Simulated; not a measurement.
**Ni: scans of the energy surface**

Aim: for Ni, get the zone-centre phonons and freeze in mode 4 at growing amplitude.

Method: DFT PBEsol, scalar-relativistic, plane waves, PAW.

4 further runs of the same task are left out: 4 set aside as unsound or not needed. Runs told in other sessions of the task aren't counted.

### 1 The structure to begin with

It takes space group Fm-3m (No. 225, cubic). The conventional cell has a = 3.463 Å, b = 3.463 Å, c = 3.463 Å, α = 90.00°, β = 90.00°, γ = 90.00°. Ni (site symmetry m-3m) is surrounded by 12 Ni at 2.45 Å.

Coordinates:

```
CELL_PARAMETERS angstrom
0.00000 -1.73158 -1.73158
0.00000 1.73158 -1.73158
3.46315 0.00000 0.00000
ATOMIC_POSITIONS crystal
Ni 0.50000 0.50000 0.50000
Ni 0.00000 0.00000 0.00000
```

It is built from the cell relaxed beforehand with the same method (10.38 Å³/atom).

### 2 The undisturbed cell

The input, input.yaml:

```yaml
crystal:
  lattice:
    - [0.0, -1.7315750128, -1.7315750128]
    - [0.0, 1.7315750128, -1.7315750128]
    - [3.4631500256, 0.0, 0.0]
  atoms:
    - { symbol: Ni, position: [0.5, 0.5, 0.5], spin: 0.73 }
    - { symbol: Ni, position: [0.0, 0.0, 0.0], spin: 0.73 }
basis:
  ecutwfc: 420
kpoints:
  mp_grid: { grid: [24, 24, 18] }
hamiltonian:
  xc: pbesol
scf:
  occupations: { method: gaussian, width: 0.15 }
output:
  forces: true
  stress: true
  eigenvalues: true
  populations: true
  write_density: true
  write_potential: true
  elf: true
  volumetric_format: npy
magnetization:
  spin_polarized: true
```

The run is started by

```
$ dft run input.yaml --threads 2 --pin off --max-ram 5120MiB --backend cpu --events-out ev --progress --plain --runs-dir out
```

The program printed:

```text
Warning: RAYON_NUM_THREADS=2 ignored (pool sized by the plan → 2); use --threads N
Engine: dft, x86_64-unknown-linux-gnu
Pseudopotentials: kind: paw
Pseudopotential: Ni, paw, valence charge 18, recommended cutoff 420 eV (normal), Ni.paw
Functional definition: PBEsol
  exchange = pbesol_x
  correlation = pbesol_c
Crystal: 2 atoms, lattice volume = 20.767 Å³
Basis set: ecut = 420 eV, 387 PW (Γ), exchange–correlation on 36×36×48 points (8 copies of the dense FFT grid, shifted against one another)
Bands: 23, of which v1, the nominal top of the filled ones, is band 18 counted from 1 (17 counted from 0)
Symmetry: 32 space group operations
Space group: Fm-3m (ITA 225), of the structure as read, at distance tolerance 2.7e-5 Å
Magnetic group: BNS 225.116 (UNI 1618), of the structure as read, at distance tolerance 2.7e-5 Å
k-points: 910 of 10368
Non-local potential: Ni, projectors of the file, l = 0: 3, l = 1: 2, l = 2: 3, l = 3: 1
PAW form: soft (Blöchl's): semilocal exchange-correlation on the pseudo side does not see the compensation charge
PAW frozen core: Ni, regenerated for the run's functional, and the local potential with it (the file was generated under x = pbe(κ = 0.804, μ = 0.2195149727645171), c = pbe(β = 0.06672455060314922))
PAW one-centre angular grid: Ni, 590 points (default); XC on 64 Gauss nodes
Initial density: superposition of atomic densities (chi_scale 0.1, normalization cell)
Starting moments: Σ|m| = 1.46 μB on 2 of 2 sites
Initial wavefunctions: pseudopotential atomic-orbital guess
Functional: x = pbesol(κ = 0.804, μ = 0.12345679012345678), c = pbesol(β = 0.046)
SCF iter   1: F=—  HF=-11608.631270 eV  |F-HF|=—  |Δ(HF+E_count)|=         —  Δρ=9.88e-2 (↑2.62e-2 ↓9.88e-2)  dr2=1.88e0  dr2_m=2.63e-1  M=1.644 μB ∫|m|=1.735 μB  β_m=0.30  ethr=3.10e-3  ⟨swp⟩=4.7  Hψ=150069  notcnv=0
Mixer restart at iter 1: flushing history
preconditioner: auto → none  [metal: Δε(μ)=0.000 eV  Ē_g=9.690 eV  σ=0.150 eV  W_gap=0.00  n_scr=6 (ndim 8)  ℏωp=36.4 eV  f_vac=0.000  D(μ)=2.90/eV (n_scr^D=36)  sad-step TF]
SCF iter   2: F=—  HF=-11608.120199 eV  |F-HF|=—  |Δ(HF+E_count)|=   5.11e-1  Δρ=2.29e-2 (↑2.29e-2 ↓1.96e-2)  dr2=2.57e-2  dr2_m=6.07e-2  M=1.513 μB ∫|m|=1.621 μB  β_m=0.31  ethr=3.10e-3  ⟨swp⟩=2.4  Hψ=77836  notcnv=0  defer=478
SCF iter   3: F=—  HF=-11608.786132 eV  |F-HF|=—  |Δ(HF+E_count)|=   6.66e-1  Δρ=1.91e-2 (↑1.91e-2 ↓9.40e-3)  dr2=4.08e-2  dr2_m=1.32e-2  M=1.445 μB ∫|m|=1.567 μB  β_m=0.51  ethr=7.14e-5  ⟨swp⟩=2.0  Hψ=74151  notcnv=0  defer=478
SCF iter   4: F=—  HF=-11609.697729 eV  |F-HF|=—  |Δ(HF+E_count)|=   9.12e-1  Δρ=1.92e-2 (↑1.11e-2 ↓1.92e-2)  dr2=1.06e-1  dr2_m=5.05e-3  M=1.331 μB ∫|m|=1.475 μB  β_m=0.70  ethr=7.14e-5  ⟨swp⟩=2.0  Hψ=79646  notcnv=0  defer=448
SCF iter   5: F=—  HF=-11609.946441 eV  |F-HF|=—  |Δ(HF+E_count)|=   2.49e-1  Δρ=3.87e-3 (↑1.41e-3 ↓3.87e-3)  dr2=3.15e-3  dr2_m=4.79e-4  M=1.271 μB ∫|m|=1.424 μB  β_m=0.88  ethr=7.14e-5  ⟨swp⟩=2.1  Hψ=80792  notcnv=0  defer=412
SCF iter   6: F=—  HF=-11609.963938 eV  |F-HF|=—  |Δ(HF+E_count)|=   1.75e-2  Δρ=3.67e-3 (↑1.17e-3 ↓3.67e-3)  dr2=2.74e-3  dr2_m=3.69e-4  M=1.251 μB ∫|m|=1.407 μB  β_m=0.94  ethr=8.76e-6  ⟨swp⟩=2.3  Hψ=69051  notcnv=0  defer=411
SCF iter   7: F=—  HF=-11609.965364 eV  |F-HF|=—  |Δ(HF+E_count)|=   1.43e-3  Δρ=2.44e-4 (↑1.82e-4 ↓2.44e-4)  dr2=1.98e-5  dr2_m=2.08e-7  M=1.245 μB ∫|m|=1.401 μB  β_m=0.88  ethr=7.62e-6  ⟨swp⟩=2.0  Hψ=58567  notcnv=0  defer=430
SCF iter   8: F=—  HF=-11609.965358 eV  |F-HF|=—  |Δ(HF+E_count)|=   5.83e-6  Δρ=2.17e-5 (↑1.03e-5 ↓2.17e-5)  dr2=9.09e-8  dr2_m=1.40e-8  M=1.245 μB ∫|m|=1.402 μB  β_m=0.94  ethr=5.50e-8  ⟨swp⟩=2.6  Hψ=76481  notcnv=0  defer=419
SCF iter   9: F=—  HF=-11609.965358 eV  |F-HF|=—  |Δ(HF+E_count)|=   1.92e-8  Δρ=3.58e-6 (↑1.93e-6 ↓3.58e-6)  dr2=1.05e-9  dr2_m=3.84e-10  M=1.245 μB ∫|m|=1.402 μB  β_m=0.88  ethr=2.52e-10  ⟨swp⟩=2.1  Hψ=66421  notcnv=0  defer=419
SCF iter  10: F=-11609.965358 eV  HF=-11609.965358 eV  |F-HF|=1.56e-10  |Δ(HF+E_count)|=  1.53e-10  Δρ=1.25e-6 (↑5.03e-7 ↓1.25e-6)  dr2=2.58e-10  dr2_m=4.28e-11  M=1.245 μB ∫|m|=1.402 μB  ethr=2.91e-12  ⟨swp⟩=5.9  Hψ=229304  notcnv=0
SCF 1 converged in 10 iterations: F = -11609.965358 eV  dr2 = 2.58e-10
SCF converged after 10 iterations
Magnetization: 1.2453 μB (18.6227 up, 17.3773 down)
Absolute magnetization: 1.4031 μB (∫|ρ↑−ρ↓|, with the PAW one-centre terms)
Spin contamination: 0.0111 ħ² per cell (⟨S²⟩ above its minimum at these occupations)
Per-site moments (μB) at R_I (Å): [(0.6566264810872947, 1.010136957789352), (0.6566264810872946, 1.010136957789352)]
Free energy (F): -11609.965358 eV
Harris-Foulkes:  -11609.965358 eV  (|F-HF|=1.56e-10)
Internal energy: -11609.927448 eV  (E = F + TS)
E sigma→0 (E₀):  -11609.946403 eV
Entropy (-TS):   -0.037911 eV (-18.955 meV/atom)
Fermi energy:    19.086195 eV
--- Per-component energies (eV) ---
  E_band       = -536.729568
  E_kinetic    = 566.436872
  E_local      = -6716.163023  (includes V_loc(G=0)·N_el)
  E_nonlocal   = 1271.614770
  E_hartree    = 2802.453365
  E_xc         = -169.805629
  E_vxc        = -219.786689  (∫ρ·V_xc dr)
  E_paw        = -3188.226599  (= ΣΔE_a)
  E_vpaw       = -1043.737513  (= ΣTr[D̂ρ^β])
  E_aug_tail   = 0.000964  (compensation charges beyond the density's cutoff)
  E_ewald      = -6176.632746
  E_core_change = 0.394578  (= ΣΔE_core)
  E_smearing   = -0.037911  (= −TS)
  E_closure    = -0.000000  (closes the sum)
  Σ components = -11609.965358   (vs F -11609.965358, Δ=0.00e0)
--- Forces (eV/Å), atoms counted from 1 ---
  atom   1  Ni     0.00000000     0.00000000     0.00000000
  atom   2  Ni     0.00000000    -0.00000000     0.00000000
  max |Σ_I F_I| component: 3.99e-30 eV/Å
--- Stress (GPa, compression-positive) ---
        0.040897      -0.000000       0.000000
       -0.000000       0.073987       0.000000
        0.000000       0.000000       0.073987
  P = ⅓ Tr σ = 0.0630 GPa (0.630 kbar)
--- Band table (eV; the first three rows and the last of 1820) ---
  k-point 0 ↑: bands = ["-84.3500", "-84.2940", "-44.9756", "-44.8254", "-44.8254", "-44.7275", "-44.7275", "-44.7274", "9.5835", "14.0743", "14.5903", "16.5151", "16.5156", "16.5156", "17.7765", "17.7769", "18.5501", "18.6584", "18.6584", "21.4112", "28.6301", "34.2030", "34.2030"]
  k-point 1 ↑: bands = ["-84.3496", "-84.2944", "-44.9738", "-44.8247", "-44.8247", "-44.7293", "-44.7282", "-44.7282", "9.6254", "14.0779", "14.6037", "16.4991", "16.5278", "16.5278", "17.7617", "17.7826", "18.5440", "18.6361", "18.6361", "21.1892", "28.9232", "34.2689", "34.2689"]
  k-point 2 ↑: bands = ["-84.3483", "-84.2957", "-44.9684", "-44.8225", "-44.8225", "-44.7352", "-44.7305", "-44.7305", "9.7504", "14.0855", "14.6436", "16.4517", "16.5644", "16.5644", "17.7181", "17.7995", "18.5260", "18.5706", "18.5706", "20.6162", "29.7102", "34.4620", "34.4620"]
  k-point 909 ↓: bands = ["-83.4731", "-83.4731", "-44.1047", "-44.1047", "-44.1047", "-44.1047", "-44.0287", "-44.0287", "15.4257", "15.4257", "16.3843", "16.3843", "16.3843", "16.3843", "18.2871", "18.2871", "19.4944", "19.4944", "27.1889", "27.1889", "27.1889", "27.1889", "29.4899"]
--- Löwdin populations: 2 sites ---
  site symbol       q [e]    m [muB]
     0     Ni     17.7757     0.6495
     1     Ni     17.7757     0.6495
  spilling = 0.012459 (of n_electrons = 36.000000)
```

Wall time 14 s (2 threads of AMD EPYC 9R45 (Zen 5), shared host); peak memory 0.95 GiB.

Per atom:

| atom | moment in the atom's sphere (μB) | Löwdin electrons |
| --- | --- | --- |
| Ni1 | 0.66 | 17.78 |
| Ni2 | 0.66 | 17.78 |

The Löwdin counts miss 0.45 of the 36 electrons, which the atomic orbitals do not span, so they are no charges.

Axes a, b and c in the maps are those of this run's conventional cell (a, b, c = 3.463, 3.463, 3.463 Å).

Density in a lattice plane of the grid's cell (edges 3.46 and 3.46 Å, at 0.000 of the third edge), which holds Ni.

Values in e/Å³, 12 rows by 12 columns:
```
29.88 15.43  2.90  0.66  0.28  0.22  0.21  0.22  0.28  0.66  2.90 15.43
 4.68  2.89  0.93  0.42  0.29  0.28  0.28  0.28  0.29  0.42  0.93  2.89
 0.86  0.66  0.42  0.36  0.42  0.66  0.86  0.66  0.42  0.36  0.42  0.66
 0.28  0.28  0.29  0.42  0.94  2.92  4.75  2.92  0.94  0.42  0.29  0.28
 0.21  0.22  0.28  0.66  2.91 15.51 30.06 15.51  2.91  0.66  0.28  0.22
 0.20  0.21  0.27  0.85  4.68 29.47 59.55 29.47  4.68  0.85  0.27  0.21
 0.21  0.22  0.28  0.66  2.91 15.51 30.06 15.51  2.91  0.66  0.28  0.22
 0.28  0.28  0.29  0.42  0.94  2.92  4.75  2.92  0.94  0.42  0.29  0.28
 0.86  0.66  0.42  0.36  0.42  0.66  0.86  0.66  0.42  0.36  0.42  0.66
 4.68  2.89  0.93  0.42  0.29  0.28  0.28  0.28  0.29  0.42  0.93  2.89
29.88 15.43  2.90  0.66  0.28  0.22  0.21  0.22  0.28  0.66  2.90 15.43
60.56 29.91  4.73  0.86  0.27  0.21  0.20  0.21  0.27  0.86  4.73 29.91
```
Columns run along the first of these edges and rows up along the second, over one cell in 12 and 12 even steps from the bottom left corner. Atoms in the plane (fractional): Ni at (0.50, 0.50), Ni at (0.00, 0.00).

ELF in the same plane.

Ten even steps from '0' (0.18) to '9' (0.73):
```
875321000111111100012357
554210000111111100001245
332100001100000110000123
111000010000000001000011
000000000000000000000000
000001000001110000010000
000110000123332100001100
111100001245554210000111
111100012357875321000111
111000012468986421000011
111100012357875321000111
111100001245554210000111
000110000123332100001100
000001000001110000010000
000000000000000000000000
111000010000000001000011
332100001100000110000123
554210000111111100001245
875321000111111100012357
986421000011111000012468
```
Columns run along the first of these edges and rows up along the second, over one cell in 24 and 20 even steps from the bottom left corner. Atoms in the plane (fractional): Ni at (0.50, 0.50), Ni at (0.00, 0.00).

Both are smooth fields of the valence electrons: close to the nuclei they are not physical.

Spin density (up less down) in a lattice plane of the grid's cell (edges 3.46 and 3.46 Å, at 0.000 of the third edge), which holds Ni.

Values in e/Å³, 12 rows by 12 columns:
```
 1.28  0.67  0.10  0.01 -0.01 -0.01 -0.01 -0.01 -0.01  0.01  0.10  0.67
 0.11  0.10  0.03  0.00 -0.01 -0.01  0.00 -0.01 -0.01  0.00  0.03  0.10
 0.01  0.01  0.00 -0.01  0.00  0.01  0.01  0.01  0.00 -0.01  0.00  0.01
 0.00 -0.01 -0.01  0.00  0.03  0.10  0.12  0.10  0.03  0.00 -0.01 -0.01
-0.01 -0.01 -0.01  0.01  0.10  0.67  1.29  0.67  0.10  0.01 -0.01 -0.01
-0.01 -0.01  0.00  0.01  0.12  1.26  2.77  1.26  0.12  0.01  0.00 -0.01
-0.01 -0.01 -0.01  0.01  0.10  0.67  1.29  0.67  0.10  0.01 -0.01 -0.01
 0.00 -0.01 -0.01  0.00  0.03  0.10  0.12  0.10  0.03  0.00 -0.01 -0.01
 0.01  0.01  0.00 -0.01  0.00  0.01  0.01  0.01  0.00 -0.01  0.00  0.01
 0.11  0.10  0.03  0.00 -0.01 -0.01  0.00 -0.01 -0.01  0.00  0.03  0.10
 1.28  0.67  0.10  0.01 -0.01 -0.01 -0.01 -0.01 -0.01  0.01  0.10  0.67
 2.82  1.28  0.12  0.01  0.00 -0.01 -0.01 -0.01  0.00  0.01  0.12  1.28
```
Columns run along the first of these edges and rows up along the second, over one cell in 12 and 12 even steps from the bottom left corner. Atoms in the plane (fractional): Ni at (0.50, 0.50), Ni at (0.00, 0.00).

The cell is repeated 2 times, 2 atoms in all. The reference gives a free energy of -11609.9654 eV, pressure 0.06 GPa, largest force 0.000 eV/Å and gap on the mesh none (metal).

### 3 Harmonic modes of this cell

Edit input.yaml of step 2 so:

```diff
@@ -17,11 +17,11 @@
 output:
-  forces: true
-  stress: true
   eigenvalues: true
   populations: true
-  write_density: true
-  write_potential: true
-  elf: true
-  volumetric_format: npy
 magnetization:
   spin_polarized: true
+phonons:
+  method: fd
+  supercell: [1, 1, 1]
+  amplitude: 0.02
+  eigenvectors: true
+  dielectric: false
```

The run is started by

```
$ dft run input.yaml --threads 2 --pin off --max-ram 5120MiB --backend cpu --events-out ev --progress --plain --runs-dir out
```

The program printed, shortened:

```text
Warning: RAYON_NUM_THREADS=2 ignored (pool sized by the plan → 2); use --threads N
[...]
[... 3 set-up lines as earlier in the session ...]
[...]
Crystal: 2 atoms, lattice volume = 20.767 Å³
Basis set: ecut = 420 eV, 387 PW (Γ), exchange–correlation on 36×36×48 points (8 copies of the dense FFT grid, shifted against one another)
[...]
  ASR residual per site (eV/Å²): 1.66e-5 1.66e-5
  Γ frequencies (cm⁻¹): 0.00 0.00 0.00 225.44 225.44 303.45
  density of states and harmonic sums: on the 25×25×18 q-mesh, interpolated from the force constants of a 1×1×1 supercell (no non-analytic term)
  largest difference from the sums on the solved wave vectors: F 4.68e-1 eV, S 7.26e-4 and C_V 2.58e-4 eV/K
[...]
--- Löwdin populations: 2 sites ---
  site symbol       q [e]    m [muB]
     0     Ni     17.7757     0.6495
     1     Ni     17.7757     0.6495
  spilling = 0.012459 (of n_electrons = 36.000000)
```

Wall time 55 s (2 threads of AMD EPYC 9R45 (Zen 5), shared host); peak memory 1.9 GiB.

The modes, lowest first (cm⁻¹, without the LO–TO term): 1: 0, 2: 0, 3: 0, 4: 225, 5: 225, 6: 303. The cell doubles the primitive one, so its zone centre also holds the primitive cell's point q = (0, 1/2, 1/2). Three modes near zero are the rigid translations.

### 4 Next: a frozen normal mode

Mode 4 of the phonon run on this cell, counted from the lowest, is frozen in: each atom moves by x times its row below, so x is the largest displacement.

```
atom     ux      uy     uz
 Ni1  0.000   1.000  0.000
 Ni2  0.000  -1.000  0.000
```

### 5 x = -0.300 Å

The input, input.yaml:

```yaml
crystal:
  lattice:
    - [0.0, -1.7315750128, -1.7315750128]
    - [0.0, 1.7315750128, -1.7315750128]
    - [3.4631500256, 0.0, 0.0]
  atoms:
    - { symbol: Ni, position: [0.5866263367, 0.4133736633, 0.5], spin: 0.73 }
    - { symbol: Ni, position: [-0.0866263367, 0.0866263367, 0.0], spin: 0.73 }
basis:
  ecutwfc: 420
kpoints:
  mp_grid: { grid: [24, 24, 18] }
hamiltonian:
  xc: pbesol
scf:
  occupations: { method: gaussian, width: 0.15 }
output:
  forces: true
  stress: true
  eigenvalues: true
  populations: true
magnetization:
  spin_polarized: true
```

The run is started by

```
$ dft run input.yaml --threads 2 --pin off --max-ram 5120MiB --backend cpu --events-out ev --progress --plain --runs-dir out
```

The program printed, shortened:

```text
Warning: RAYON_NUM_THREADS=2 ignored (pool sized by the plan → 2); use --threads N
[...]
[... 3 set-up lines as earlier in the session ...]
[...]
Crystal: 2 atoms, lattice volume = 20.767 Å³
Basis set: ecut = 420 eV, 387 PW (Γ), exchange–correlation on 36×36×48 points (8 copies of the dense FFT grid, shifted against one another)
[...]
  atom   2  Ni     0.00000000    -3.51485694     0.00000000
[...]
--- Stress (GPa, compression-positive) ---
       50.704614       0.000000       0.000000
        0.000000      19.443423       0.000000
        0.000000       0.000000      -1.202164
  P = ⅓ Tr σ = 22.9820 GPa (229.820 kbar)
--- Band table (eV; the first three rows and the last of 3140) ---
[... band rows left out ...]
[...]
--- Löwdin populations: 2 sites ---
  site symbol       q [e]    m [muB]
     0     Ni     17.7846     0.6463
     1     Ni     17.7846     0.6463
  spilling = 0.011964 (of n_electrons = 36.000000)
```

Run time: 24 s. Hardware: 2 threads of AMD EPYC 9R45 (Zen 5), shared host; peak memory 1.4 GiB.

Per atom:

| atom | moment in the atom's sphere (μB) | Löwdin electrons |
| --- | --- | --- |
| Ni1 | 0.65 | 17.78 |
| Ni2 | 0.65 | 17.78 |

The Löwdin counts miss 0.43 of the 36 electrons, which the atomic orbitals do not span, so they are no charges.

### 6 At x = 0.225 Å

Edit input.yaml of step 5 so:

```diff
@@ -6,4 +6,4 @@
   atoms:
-    - { symbol: Ni, position: [0.5866263367, 0.4133736633, 0.5], spin: 0.73 }
-    - { symbol: Ni, position: [-0.0866263367, 0.0866263367, 0.0], spin: 0.73 }
+    - { symbol: Ni, position: [0.4350302475, 0.5649697525, 0.5], spin: 0.73 }
+    - { symbol: Ni, position: [0.0649697525, -0.0649697525, 0.0], spin: 0.73 }
 basis:
```

The run is started by

```
$ dft run input.yaml --threads 2 --pin off --max-ram 5120MiB --backend cpu --events-out ev --progress --plain --runs-dir out
```

The program printed, shortened:

```text
Warning: RAYON_NUM_THREADS=2 ignored (pool sized by the plan → 2); use --threads N
[...]
[... 3 set-up lines as earlier in the session ...]
[...]
Crystal: 2 atoms, lattice volume = 20.767 Å³
Basis set: ecut = 420 eV, 387 PW (Γ), exchange–correlation on 36×36×48 points (8 copies of the dense FFT grid, shifted against one another)
[...]
  atom   2  Ni     0.00000000     2.62304490     0.00000000
[...]
--- Stress (GPa, compression-positive) ---
       27.910366       0.000000       0.000000
        0.000000      13.220806       0.000000
        0.000000       0.000000      -1.790765
  P = ⅓ Tr σ = 13.1135 GPa (131.135 kbar)
--- Band table (eV; the first three rows and the last of 3140) ---
[... band rows left out ...]
[...]
--- Löwdin populations: 2 sites ---
  site symbol       q [e]    m [muB]
     0     Ni     17.7810     0.6473
     1     Ni     17.7810     0.6473
  spilling = 0.012167 (of n_electrons = 36.000000)
```

Wall time 24 s (2 threads of AMD EPYC 9R45 (Zen 5), shared host); peak memory 1.4 GiB.

### 7 At x = -0.150 Å

Edit input.yaml of step 6 so:

```diff
@@ -6,4 +6,4 @@
   atoms:
-    - { symbol: Ni, position: [0.4350302475, 0.5649697525, 0.5], spin: 0.73 }
-    - { symbol: Ni, position: [0.0649697525, -0.0649697525, 0.0], spin: 0.73 }
+    - { symbol: Ni, position: [0.5433131683, 0.4566868317, 0.5], spin: 0.73 }
+    - { symbol: Ni, position: [-0.0433131683, 0.0433131683, 0.0], spin: 0.73 }
 basis:
```

The run is started by

```
$ dft run input.yaml --threads 2 --pin off --max-ram 5120MiB --backend cpu --events-out ev --progress --plain --runs-dir out
```

The program printed, shortened:

```text
[...]
the search or the solves at the SCF's close seem to have found levels that the self-consistency loop had missed (the run counts 1). By its estimate they hold under 1e-12 electrons; where the run keeps them, the occupations were computed again with them
SCF converged after 10 iterations
Magnetization: 1.2502 μB (18.6251 up, 17.3749 down)
Absolute magnetization: 1.4005 μB (∫|ρ↑−ρ↓|, with the PAW one-centre terms)
[...]
--- Stress (GPa, compression-positive) ---
       12.140348       0.000000       0.000000
        0.000000       6.779429       0.000000
        0.000000       0.000000      -1.227986
  P = ⅓ Tr σ = 5.8973 GPa (58.973 kbar)
--- Band table (eV; the first three rows and the last of 3140) ---
[... band rows left out ...]
[...]
--- Löwdin populations: 2 sites ---
  site symbol       q [e]    m [muB]
     0     Ni     17.7780     0.6510
     1     Ni     17.7780     0.6510
  spilling = 0.012331 (of n_electrons = 36.000000)
```

It took 24 s on 2 threads of AMD EPYC 9R45 (Zen 5), shared host; peak memory 1.4 GiB.

### 8 At x = 0.075 Å

Edit input.yaml of step 7 so:

```diff
@@ -6,4 +6,4 @@
   atoms:
-    - { symbol: Ni, position: [0.5433131683, 0.4566868317, 0.5], spin: 0.73 }
-    - { symbol: Ni, position: [-0.0433131683, 0.0433131683, 0.0], spin: 0.73 }
+    - { symbol: Ni, position: [0.4783434158, 0.5216565842, 0.5], spin: 0.73 }
+    - { symbol: Ni, position: [0.0216565842, -0.0216565842, 0.0], spin: 0.73 }
 basis:
```

The run is started by

```
$ dft run input.yaml --threads 2 --pin off --max-ram 5120MiB --backend cpu --events-out ev --progress --plain --runs-dir out
```

The program printed, shortened:

```text
[...]
SCF converged after 10 iterations
Magnetization: 1.2471 μB (18.6236 up, 17.3764 down)
Absolute magnetization: 1.4036 μB (∫|ρ↑−ρ↓|, with the PAW one-centre terms)
Spin contamination: 0.0110 ħ² per cell (⟨S²⟩ above its minimum at these occupations)
Per-site moments (μB) at R_I (Å): [(0.6597505411953659, 0.9673746408445285), (0.6597505411953664, 0.9673746408445285)]
Free energy (F): -11609.903238 eV
[...]
--- Stress (GPa, compression-positive) ---
        3.007005       0.000000       0.000000
        0.000000       1.857816       0.000000
        0.000000       0.000000      -0.310477
  P = ⅓ Tr σ = 1.5181 GPa (15.181 kbar)
--- Band table (eV; the first three rows and the last of 3140) ---
[... band rows left out ...]
[...]
--- Löwdin populations: 2 sites ---
  site symbol       q [e]    m [muB]
     0     Ni     17.7763     0.6502
     1     Ni     17.7763     0.6502
  spilling = 0.012429 (of n_electrons = 36.000000)
```

Wall time 24 s (2 threads of AMD EPYC 9R45 (Zen 5), shared host); peak memory 1.4 GiB.

[end of part 1 of 2]
